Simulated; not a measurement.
# HgO: the cost of one run

Method: DFT PBEsol, scalar-relativistic, plane waves, PAW.

1 further run of the same task is left out (set aside as unsound or not needed).

## (1) Starting point

The structure is cubic, space group F-43m (No. 216). The conventional cell has a = 6.072 Å, b = 6.072 Å, c = 6.072 Å, α = 90.00°, β = 90.00°, γ = 90.00°. Around Hg (site symmetry -43m) lie 4 Se at 2.63 Å. Around Se (site symmetry -43m) lie 4 Hg at 2.63 Å.

Coordinates:

```
CELL_PARAMETERS angstrom
0.00000 3.03600 3.03600
3.03600 0.00000 3.03600
3.03600 3.03600 0.00000
ATOMIC_POSITIONS crystal
Hg 0.00000 0.00000 0.00000
Se 0.75000 0.75000 0.75000
```

The structure comes from the Crystallography Open Database.

## (2) Substitution of an element, cell strained: Se → O, first probe

The change: O takes all sites of Se, and lengths are scaled by 0.871 as a first guess of the size; strain xx, yy, zz, yz, xz, xy = +4.8, +4.8, +4.8, +0.0, +0.0, +0.0 %.

Input file input.yaml:

```yaml
crystal:
  lattice:
    - [0.0, 2.7715904229, 2.7715904229]
    - [2.7715904229, 0.0, 2.7715904229]
    - [2.7715904229, 2.7715904229, 0.0]
  atoms:
    - { symbol: Hg, position: [0.0, 0.0, 0.0] }
    - { symbol: O, position: [0.75, 0.75, 0.75] }
basis:
  ecutwfc: 420
kpoints:
  mp_grid: { grid: [6, 6, 6] }
hamiltonian:
  xc: pbesol
scf:
  occupations: { method: gaussian, width: 0.1 }
output:
  forces: true
  stress: true
  eigenvalues: true
```

Command:

```console
$ dft run input.yaml --threads 1 --pin off --max-ram 1331MiB --backend cpu --events-out ev --progress --plain --runs-dir out
```

What time and memory should one allow on 1 thread of an Arm CPU, shared host?

About 2.3 s, with a peak of 0.27 GiB.
